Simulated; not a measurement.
# PC3: what a guessed cell relaxes into, part 4 of 4

The task: take a trial cell of PC3 to zero force and stress.

DFT PBE, scalar-relativistic, plane waves, PAW. Earlier steps stand in the parts before.

**6. Full relaxation**

The end of the coarse run is made exact in the group found at a tolerance of 0.06 Å and reduced to its primitive cell.

Contents of input.yaml:

```yaml
crystal:
  lattice:
    - [3.5848121321, 0.0, 0.0]
    - [0.0, 3.5848121321, 0.0]
    - [0.0, 0.0, 2.5076839642]
  atoms:
    - { symbol: P, position: [0.5, 0.5, 0.5] }
    - { symbol: C, position: [0.0, 0.5, 0.0] }
    - { symbol: C, position: [0.5, 0.0, 0.0] }
    - { symbol: C, position: [0.0, 0.0, 0.5] }
basis:
  ecutwfc: 420
kpoints:
  mp_grid: { grid: [14, 14, 18] }
hamiltonian:
  xc: pbe
scf:
  occupations: { method: gaussian, width: 0.1 }
output:
  forces: true
  stress: true
  eigenvalues: true
  write_density: true
  write_potential: true
  elf: true
  volumetric_format: npy
relax:
  adjacent_minimum: "off"
  f_tol: 0.01
  max_steps: 80
  cell: { stress_tol: 0.05 }
```

Started as:

```console
$ dft run input.yaml --threads 1 --pin off --max-ram 2560MiB --backend cpu --events-out ev --progress --plain --runs-dir out
```

Output:

```text
Warning: RAYON_NUM_THREADS=1 ignored (pool sized by the plan → 1); use --threads N
Engine: dft, x86_64-unknown-linux-gnu
Pseudopotentials: kind: paw
Pseudopotential: P, paw, valence charge 5, recommended cutoff 420 eV (normal), P.paw
Pseudopotential: C, paw, valence charge 4, recommended cutoff 420 eV (normal), C.paw
Functional definition: PBE
  parameter kappa = 0.804
  parameter beta = 0.06672455060314922
  exchange = pbe_x(kappa = kappa, mu = beta*pi^2/3)
  correlation = pbe_c(beta = beta)
Crystal: 4 atoms, lattice volume = 32.226 Å³
Basis set: ecut = 420 eV, 621 PW (Γ), exchange–correlation on 48×48×36 points (8 copies of the dense FFT grid, shifted against one another)
Bands: 13, of which v1, the nominal top of the filled ones, is band 9 counted from 1 (8 counted from 0)
Symmetry: 16 space group operations
Space group: P4/mmm (ITA 123), of the structure as read, at distance tolerance 3.2e-5 Å
k-points: 360 of 3528
Non-local potential: P, projectors of the file, l = 0: 2, l = 1: 2, l = 2: 2
Non-local potential: C, projectors of the file, l = 0: 2, l = 1: 2, l = 2: 1
PAW form: soft (Blöchl's): semilocal exchange-correlation on the pseudo side does not see the compensation charge
PAW one-centre angular grid: P, 110 points (default); XC on 64 Gauss nodes
PAW one-centre angular grid: C, 110 points (default); XC on 64 Gauss nodes
Initial density: superposition of atomic densities (neutral atoms: chi_scale 0, normalization atom), corrected by the library's trained network
Initial wavefunctions: pseudopotential atomic-orbital guess
Functional: x = pbe(κ = 0.804, μ = 0.2195149727645171), c = pbe(β = 0.06672455060314922)
SCF iter   1: F=—  HF=-1495.209353 eV  |F-HF|=—  |Δ(HF+E_count)|=         —  Δρ=5.85e-3  dr2=1.09e-2  ethr=1.77e-3  ⟨swp⟩=5.1  Hψ=27863  notcnv=0
preconditioner: auto → none  [metal: Δε(μ)=0.006 eV  Ē_g=10.102 eV  σ=0.100 eV  W_gap=0.03  n_scr=4 (ndim 8)  ℏωp=27.0 eV  f_vac=0.000  D(μ)=1.46/eV (n_scr^D=10)  sad-step TF]
SCF iter   2: F=—  HF=-1495.207527 eV  |F-HF|=—  |Δ(HF+E_count)|=   1.83e-3  Δρ=3.56e-3  dr2=4.38e-3  ethr=6.41e-5  ⟨swp⟩=1.1  Hψ=7585  notcnv=0
SCF iter   3: F=—  HF=-1495.206795 eV  |F-HF|=—  |Δ(HF+E_count)|=   7.32e-4  Δρ=6.26e-4  dr2=1.93e-4  ethr=2.58e-5  ⟨swp⟩=2.1  Hψ=7191  notcnv=0
SCF iter   4: F=—  HF=-1495.206744 eV  |F-HF|=—  |Δ(HF+E_count)|=   5.12e-5  Δρ=2.04e-4  dr2=1.15e-5  ethr=1.14e-6  ⟨swp⟩=2.5  Hψ=7289  notcnv=0
SCF iter   5: F=—  HF=-1495.206773 eV  |F-HF|=—  |Δ(HF+E_count)|=   2.89e-5  Δρ=3.52e-5  dr2=5.31e-7  ethr=6.75e-8  ⟨swp⟩=2.1  Hψ=7234  notcnv=0
SCF iter   6: F=-1495.206773 eV  HF=-1495.206773 eV  |F-HF|=6.76e-8  |Δ(HF+E_count)|=   1.55e-7  Δρ=1.34e-5  dr2=8.97e-8  ethr=5.88e-10  ⟨swp⟩=9.1  Hψ=28177  notcnv=0
SCF 1 converged in 6 iterations: F = -1495.206773 eV  dr2 = 8.97e-8
relax step   1: F+E_penalty+E_count = -1495.20677273 eV  Δ(F+E_penalty+E_count) = +0.000e0 eV  max|allowed force component| = 3.846e-30 eV/Å  Δτ_max = 0.0000 Å  P = -0.528 GPa  Ω = 32.226 Å³  (6 SCF iters, dr2 threshold 1.00e-7 eV, accepted)
Crystal: 4 atoms, lattice volume = 32.121 Å³
Basis set: ecut = 420 eV, 629 PW (Γ), exchange–correlation on 48×48×36 points (8 copies of the dense FFT grid, shifted against one another)
Initial density: handed on by an earlier stage of this run
Initial wavefunctions: those handed on with the density
iter 1 solved again at ethr=7.71e-6 eV; its pass at ethr=3.10e-3 eV (dr2=1.31e-3 eV) is discarded
SCF iter   1: F=—  HF=-1495.238591 eV  |F-HF|=—  |Δ(HF+E_count)|=         —  Δρ=2.83e-3  dr2=1.40e-3  ethr=7.71e-6  ⟨swp⟩=1.5  Hψ=34257  notcnv=0
preconditioner: auto → none  [metal: Δε(μ)=0.004 eV  Ē_g=10.102 eV  σ=0.100 eV  W_gap=0.02  n_scr=4 (ndim 8)  ℏωp=27.0 eV  f_vac=0.000  D(μ)=1.60/eV (n_scr^D=10)]
SCF iter   2: F=—  HF=-1495.238479 eV  |F-HF|=—  |Δ(HF+E_count)|=   1.12e-4  Δρ=1.28e-3  dr2=2.18e-4  ethr=7.71e-6  ⟨swp⟩=1.6  Hψ=5857  notcnv=0
SCF iter   3: F=—  HF=-1495.238562 eV  |F-HF|=—  |Δ(HF+E_count)|=   8.31e-5  Δρ=1.93e-4  dr2=5.62e-6  ethr=1.28e-6  ⟨swp⟩=1.0  Hψ=4705  notcnv=0
iter 4 did not close the SCF: its close was put off for the readings that it lacked (scf_convergence_deferred on its scf_iter line)
SCF iter   4: F=-1495.238563 eV  HF=-1495.238563 eV  |F-HF|=5.02e-8  |Δ(HF+E_count)|=   8.74e-7  Δρ=1.94e-5  dr2=1.04e-7  ethr=3.31e-8  ⟨swp⟩=2.4  Hψ=7471  notcnv=0
iter 5 did not close the SCF: its close was put off for the readings that it lacked (scf_convergence_deferred on its scf_iter line)
SCF iter   5: F=-1495.238563 eV  HF=-1495.238563 eV  |F-HF|=3.65e-10  |Δ(HF+E_count)|=   4.89e-9  Δρ=2.94e-6  dr2=9.08e-10  ethr=6.11e-10  ⟨swp⟩=2.5  Hψ=7499  notcnv=0
SCF iter   6: F=-1495.238563 eV  HF=-1495.238563 eV  |F-HF|=1.05e-11  |Δ(HF+E_count)|=  4.82e-10  Δρ=3.87e-7  dr2=1.44e-11  ethr=5.34e-12  ⟨swp⟩=4.1  Hψ=22616  notcnv=0
SCF 2 converged in 6 iterations: F = -1495.238563 eV  dr2 = 1.44e-11
relax step   2: F+E_penalty+E_count = -1495.23856305 eV  Δ(F+E_penalty+E_count) = -3.179e-2 eV  max|allowed force component| = 2.268e-30 eV/Å  Δτ_max = 0.0000 Å  P = -0.023 GPa  Ω = 32.121 Å³  energy of the carried Pulay correction = +2.714e-4 eV  (6 SCF iters, dr2 threshold 4.00e-7 eV, accepted)
Crystal: 4 atoms, lattice volume = 32.093 Å³
iter 1 solved again at ethr=1.36e-6 eV; its pass at ethr=3.10e-3 eV (dr2=2.30e-4 eV) is discarded
SCF iter   1: F=—  HF=-1495.240945 eV  |F-HF|=—  |Δ(HF+E_count)|=         —  Δρ=1.13e-3  dr2=2.24e-4  ethr=1.36e-6  ⟨swp⟩=2.1  Hψ=33167  notcnv=0
preconditioner: auto → none  [metal: Δε(μ)=0.007 eV  Ē_g=10.100 eV  σ=0.100 eV  W_gap=0.04  n_scr=6 (ndim 8)  ℏωp=27.0 eV  f_vac=0.000  D(μ)=1.58/eV (n_scr^D=10)]
SCF iter   2: F=—  HF=-1495.240992 eV  |F-HF|=—  |Δ(HF+E_count)|=   4.72e-5  Δρ=5.00e-4  dr2=3.14e-5  ethr=1.32e-6  ⟨swp⟩=2.1  Hψ=7174  notcnv=0
SCF iter   3: F=—  HF=-1495.240996 eV  |F-HF|=—  |Δ(HF+E_count)|=   3.87e-6  Δρ=8.86e-5  dr2=1.06e-6  ethr=1.85e-7  ⟨swp⟩=1.0  Hψ=4680  notcnv=0
iter 4 did not close the SCF: its close was put off for the readings that it lacked (scf_convergence_deferred on its scf_iter line)
SCF iter   4: F=-1495.240996 eV  HF=-1495.240996 eV  |F-HF|=4.64e-9  |Δ(HF+E_count)|=   2.27e-7  Δρ=6.89e-6  dr2=1.19e-8  ethr=6.25e-9  ⟨swp⟩=2.1  Hψ=7267  notcnv=0
iter 5 did not close the SCF: its close was put off for the readings that it lacked (scf_convergence_deferred on its scf_iter line)
SCF iter   5: F=-1495.240996 eV  HF=-1495.240996 eV  |F-HF|=3.68e-11  |Δ(HF+E_count)|=  1.31e-10  Δρ=9.56e-7  dr2=1.06e-10  ethr=7.01e-11  ⟨swp⟩=2.6  Hψ=7665  notcnv=0
SCF iter   6: F=-1495.240996 eV  HF=-1495.240996 eV  |F-HF|=9.09e-13  |Δ(HF+E_count)|=  5.28e-11  Δρ=1.25e-7  dr2=1.56e-12  ethr=1.00e-12  ⟨swp⟩=3.9  Hψ=20470  notcnv=0
SCF 3 converged in 6 iterations: F = -1495.240996 eV  dr2 = 1.56e-12
relax step   3: F+E_penalty+E_count = -1495.24099587 eV  Δ(F+E_penalty+E_count) = -2.433e-3 eV  max|allowed force component| = 1.095e-29 eV/Å  Δτ_max = 0.0000 Å  P = +0.132 GPa  Ω = 32.093 Å³  energy of the carried Pulay correction = +3.464e-4 eV  (6 SCF iters, dr2 threshold 4.00e-7 eV, accepted)
[... 13 lines left out ...]
relax step   4: F+E_penalty+E_count = -1495.24098932 eV  Δ(F+E_penalty+E_count) = +6.547e-6 eV  max|allowed force component| = 6.409e-31 eV/Å  Δτ_max = 0.0000 Å  P = +0.042 GPa  Ω = 32.110 Å³  energy of the carried Pulay correction = +3.042e-4 eV  (6 SCF iters, dr2 threshold 1.60e-7 eV, accepted)
[... 14 lines left out ...]
relax step   5: F+E_penalty+E_count = -1495.24097693 eV  Δ(F+E_penalty+E_count) = +1.239e-5 eV  max|allowed force component| = 1.134e-30 eV/Å  Δτ_max = 0.0000 Å  P = +0.014 GPa  Ω = 32.116 Å³  energy of the carried Pulay correction = +2.906e-4 eV  (6 SCF iters, accepted)
[... 11 lines left out ...]
relax step   6: F+E_penalty+E_count = -1495.24130877 eV  Δ(F+E_penalty+E_count) = -3.318e-4 eV  max|allowed force component| = 2.958e-31 eV/Å  Δτ_max = 0.0000 Å  P = +0.018 GPa  Ω = 32.116 Å³  stress off target by 1.76e-1 GPa  SCF on the basis re-selected at this cell (its energy is not comparable with the rows above)  (6 SCF iters)
[... 14 lines left out ...]
relax step   7: F+E_penalty+E_count = -1495.24131093 eV  Δ(F+E_penalty+E_count) = -2.151e-6 eV  max|allowed force component| = 2.564e-30 eV/Å  Δτ_max = 0.0000 Å  P = -0.000 GPa  Ω = 32.120 Å³  energy of the carried Pulay correction = -9.735e-6 eV  (6 SCF iters, accepted)
iter 1 solved again at ethr=1.50e-7 eV; its pass at ethr=3.10e-3 eV (dr2=2.55e-5 eV) is discarded
SCF iter   1: F=—  HF=-1495.241255 eV  |F-HF|=—  |Δ(HF+E_count)|=         —  Δρ=2.78e-6  dr2=3.97e-10  ethr=1.50e-7  ⟨swp⟩=3.1  Hψ=41376  notcnv=0
eigensolver tolerance schedule: the retry pair's looser diagonalisation over-reported the residual by 64268.58 of it (diagonalisation noise at an unbounded share of the residual, at the tolerance the schedule requests for it); recorded, not acted on — ethr = c·dr2/N_el stays at c = 1.0e-1
SCF iter   2: F=—  HF=-1495.241325 eV  |F-HF|=—  |Δ(HF+E_count)|=   6.99e-5  Δρ=1.13e-6  dr2=9.07e-11  ethr=2.34e-12  ⟨swp⟩=3.4  Hψ=10718  notcnv=0
iter 3 did not close the SCF: its close was put off for the readings that it lacked (scf_convergence_deferred on its scf_iter line)
SCF iter   3: F=-1495.241325 eV  HF=-1495.241325 eV  |F-HF|=8.00e-11  |Δ(HF+E_count)|=  1.32e-10  Δρ=6.69e-7  dr2=2.20e-11  ethr=1.00e-12  ⟨swp⟩=1.0  Hψ=4680  notcnv=0
iter 4 did not close the SCF: its close was put off for the readings that it lacked (scf_convergence_deferred on its scf_iter line)
SCF iter   4: F=-1495.241325 eV  HF=-1495.241325 eV  |F-HF|=2.27e-13  |Δ(HF+E_count)|=  8.34e-11  Δρ=5.94e-8  dr2=5.27e-13  ethr=1.00e-12  ⟨swp⟩=1.0  Hψ=4680  notcnv=0
iter 5 did not close the SCF: its close was put off for the readings that it lacked (scf_convergence_deferred on its scf_iter line)
SCF iter   5: F=-1495.241325 eV  HF=-1495.241325 eV  |F-HF|=4.55e-13  |Δ(HF+E_count)|=  6.82e-13  Δρ=2.42e-8  dr2=8.15e-14  ethr=1.00e-12  ⟨swp⟩=1.0  Hψ=4680  notcnv=0
iter 6 did not close the SCF: its close was put off for the readings that it lacked (scf_convergence_deferred on its scf_iter line)
SCF iter   6: F=-1495.241325 eV  HF=-1495.241325 eV  |F-HF|=2.27e-13  |Δ(HF+E_count)|=  2.27e-13  Δρ=1.10e-8  dr2=1.52e-14  ethr=1.00e-12  ⟨swp⟩=1.0  Hψ=4680  notcnv=0
SCF iter   7: F=-1495.241325 eV  HF=-1495.241325 eV  |F-HF|=4.55e-13  |Δ(HF+E_count)|=  2.27e-13  Δρ=4.92e-9  dr2=3.02e-15  ethr=1.00e-12  ⟨swp⟩=2.0  Hψ=13820  notcnv=0
SCF 8 converged in 7 iterations: F = -1495.241325 eV  dr2 = 3.02e-15
relax step   8: F+E_penalty+E_count = -1495.24132499 eV  Δ(F+E_penalty+E_count) = -1.407e-5 eV  max|allowed force component| = 8.283e-30 eV/Å  Δτ_max = 0.0000 Å  P = +0.000 GPa  Ω = 32.120 Å³  stress off target by 3.83e-3 GPa  SCF on the basis re-selected at this cell (its energy is not comparable with the rows above)  (7 SCF iters)
basis re-selected at this cell: Δ(F+E_penalty+E_count) = -1.407e-5 eV, ΔP = +0.000 GPa vs the last step (what re-selecting the basis moved, of the pressure what is left beyond the Pulay correction that the steps carried, after the strain that the cell walked since its last selection, with what the two solves' SCF thresholds leave and, on support functions, any second-order correction that the steps lacked; it is no measure of the basis error at this ecutwfc). This SCF's stress stands 3.83e-3 GPa from its target on what of the cell is left free (relax.cell.stress_tol is 5.00e-2 GPa) and its largest allowed force component is 8.28e-30 eV/Å (relax.f_tol is 1.00e-2 eV/Å): within both
SCF converged after 7 iterations
Free energy (F): -1495.241325 eV
Harris-Foulkes:  -1495.241325 eV  (|F-HF|=4.55e-13)
Internal energy: -1495.233383 eV  (E = F + TS)
E sigma→0 (E₀):  -1495.237354 eV
Entropy (-TS):   -0.007942 eV (-1.986 meV/atom)
Fermi energy:    12.367370 eV
--- Per-component energies (eV) ---
  E_band       = 88.275727
  E_kinetic    = 314.447999
  E_local      = -130.221610  (includes V_loc(G=0)·N_el)
  E_nonlocal   = 116.818899
  E_hartree    = 21.898962
  E_xc         = -202.641943
  E_vxc        = -235.761500  (∫ρ·V_xc dr)
  E_paw        = -861.598941  (= ΣΔE_a)
  E_vpaw       = -20.805997  (= ΣTr[D̂ρ^β])
  E_aug_tail   = 0.000011  (compensation charges beyond the density's cutoff)
  E_ewald      = -753.936760
  E_smearing   = -0.007942  (= −TS)
  E_closure    = 0.000000  (closes the sum)
  Σ components = -1495.241325   (vs F -1495.241325, Δ=0.00e0)
--- Forces (eV/Å), atoms counted from 1 ---
  atom   1  P      0.00000000     0.00000000     0.00000000
  atom   2  C      0.00000000     0.00000000     0.00000000
  atom   3  C     -0.00000000     0.00000000     0.00000000
  atom   4  C     -0.00000000    -0.00000000     0.00000000
  max |Σ_I F_I| component: 4.73e-30 eV/Å
--- Stress (GPa, compression-positive) ---
       -0.001571       0.000000       0.000000
        0.000000      -0.001571       0.000000
        0.000000       0.000000       0.003828
  P = ⅓ Tr σ = 0.0002 GPa (0.002 kbar)
--- Band table (eV; the first three rows and the last of 360) ---
  k-point 0: bands = ["-6.6914", "3.0927", "3.7321", "3.7321", "3.8263", "9.9872", "10.8857", "10.8857", "11.7680", "15.1956", "16.8314", "18.6617", "18.6617"]
  k-point 1: bands = ["-6.6299", "3.1419", "3.7939", "3.7939", "3.8760", "9.2682", "10.9351", "10.9351", "12.2312", "14.9801", "16.5527", "18.3974", "18.3974"]
  k-point 2: bands = ["-6.4454", "3.2892", "3.9795", "3.9795", "4.0207", "7.9356", "11.0818", "11.0818", "12.8756", "14.3940", "15.8903", "17.6474", "17.6474"]
  k-point 359: bands = ["2.5312", "2.7162", "2.7162", "3.3230", "3.5477", "3.5742", "3.5742", "4.6826", "15.1759", "16.0755", "16.9518", "16.9518", "18.7450"]
--- Relaxed structure (6 steps of the walk, 6 accepted, 2 SCFs on fresh bases) ---
  F+E_penalty+E_count = -1495.24132499 eV   max|allowed force component| = 8.283e-30 eV/Å   (the final SCF, on the basis selected at the relaxed cell)
  cell:  # Å, volume = 32.1196 Å³
    - [3.531088151362892, 1.0847800492702399e-34, 0.0]
    - [0.0, 3.531088151362892, 0.0]
    - [0.0, 0.0, 2.5760411623969546]
  atoms:
    - { symbol: P, position: [0.49999999999999994, 0.49999999999999994, 0.4999999999999999] }
    - { symbol: C, position: [-5.186710267921192e-36, 0.49999999999999994, 0.0] }
    - { symbol: C, position: [0.49999999999999994, -1.896137324119126e-36, 0.0] }
    - { symbol: C, position: [6.618035718812673e-36, -2.401937898689599e-37, 0.4999999999999999] }
```

Run time: 2.9 min. Hardware: 1 thread of Intel Xeon at 2.50GHz (Skylake/Cascade Lake), shared host; peak memory 0.46 GiB.

Step by step:

| step | energy from step 1 (eV/cell) | largest force component (eV/Å) | pressure (GPa) | volume (Å³) |
| --- | --- | --- | --- | --- |
| 1 | 0.0000 | 0.0000 | -0.53 | 32.23 |
| 2 | -0.0318 | 0.0000 | -0.02 | 32.12 |
| 3 | -0.0342 | 0.0000 | 0.13 | 32.09 |
| 4 | -0.0342 | 0.0000 | 0.04 | 32.11 |
| 5 | -0.0342 | 0.0000 | 0.01 | 32.12 |
| 6 | -0.0345 | 0.0000 | 0.02 | 32.12 |
| 7 | -0.0345 | 0.0000 | 0.00 | 32.12 |
| 8 | -0.0346 | 0.0000 | 0.00 | 32.12 |

Step 1 is the start. Steps 6, 8 each repeat the geometry before them on a plane-wave basis chosen anew, so the energy can jump there without any move.

|  | before | after | change |
| --- | --- | --- | --- |
| a (Å) | 3.585 | 3.531 | -1.5 % |
| b (Å) | 3.585 | 3.531 | -1.5 % |
| c (Å) | 2.508 | 2.576 | +2.7 % |
| volume (Å³/atom) | 8.06 | 8.03 | -0.3 % |
| shortest distance (Å) | 2.187 | 2.185 | -0.1 % |
| space group (0.01 Å) | P4/mmm | P4/mmm | same |

Forces and stress were held to the start's 16 operations: a distortion of lower symmetry was not tested.

Density in a lattice plane of the grid's cell (edges 3.53 and 2.58 Å, at 0.500 of the third edge), which holds P and C.

Values in e/Å³, 8 rows by 12 columns:
```
1.53 1.44 0.99 0.59 0.45 0.45 0.47 0.45 0.45 0.59 0.99 1.44
0.95 0.84 0.64 0.57 0.62 0.65 0.62 0.65 0.62 0.57 0.64 0.84
0.38 0.38 0.41 0.56 0.70 0.46 0.25 0.46 0.70 0.56 0.41 0.38
0.24 0.26 0.34 0.55 0.65 0.26 0.05 0.26 0.65 0.55 0.34 0.26
0.38 0.38 0.41 0.56 0.70 0.46 0.25 0.46 0.70 0.56 0.41 0.38
0.95 0.84 0.64 0.57 0.62 0.65 0.62 0.65 0.62 0.57 0.64 0.84
1.53 1.44 0.99 0.59 0.45 0.45 0.47 0.45 0.45 0.59 0.99 1.44
1.46 1.63 1.19 0.61 0.37 0.33 0.33 0.33 0.37 0.61 1.19 1.63
```
Columns run along the first of these edges and rows up along the second, over one cell in 12 and 8 even steps from the bottom left corner. Atoms in the plane (fractional): P at (0.50, 0.50), C at (1.00, 0.00).

ELF in the same plane.

Ten even steps from ' ' (0.00) to '@' (0.83):
```
::==**%%@@@@##++==--------------==++##@@@@%%**==
**##%%@@@@@@##**++**************++**##@@@@@@%%##
%%@@@@@@@@%%##########################%%@@@@@@@@
%%%%%%%%######%%@@%%**++==++**%%@@%%######%%%%%%
++++++++++**##%%%%**--......--**%%%%##**++++++++
::::::--==**##%%##--..      ..--##%%##**==--::::
......::--++##%%**::          ::**%%##++--::....
::::::--==**##%%##--..      ..--##%%##**==--::::
++++++++++**##%%%%**--......--**%%%%##**++++++++
%%%%%%%%######%%@@%%**++==++**%%@@%%######%%%%%%
%%@@@@@@@@%%##########################%%@@@@@@@@
**##%%@@@@@@##**++**************++**##@@@@@@%%##
::==**%%@@@@##++==--------------==++##@@@@%%**==
  ::++%%@@@@##++----::::::::::----++##@@@@%%++::
```
Columns run along the first of these edges and rows up along the second, over one cell in 24 and 14 even steps from the bottom left corner. Atoms in the plane (fractional): P at (0.50, 0.50), C at (1.00, 0.00).

Both are smooth fields of the valence electrons: close to the nuclei they are not physical.

Maxima of ELF outside the ion cores: 0.83 in the shell around C, 0.6 Å from C; 0.77 on the P–C line, 0.8 Å from P.

**7. Summary of results**

What follows sums up all 4 parts. Changes of volume or cell count from the first structure of part 1.

| quantity | value |
| --- | --- |
| symmetry at the end (tolerance 0.05 Å) | space group P4/mmm (No. 123) |
| conventional cell | a = 3.531 Å, b = 3.531 Å, c = 2.576 Å, α = 90.00°, β = 90.00°, γ = 90.00° |
| volume | 8.03 Å³/atom |
| energy over the elements, black P | +3.32 eV/atom |
| gap on the mesh | none (metal) |

In words: The space group P4/mmm (No. 123) is kept, and the volume per atom shrinks by 47.7 % from the first guess. With a positive formation energy it can't be a ground state. No finished test with a distortion of lower symmetry is shown, so the end may be a saddle point. Other magnetic orders were not searched.
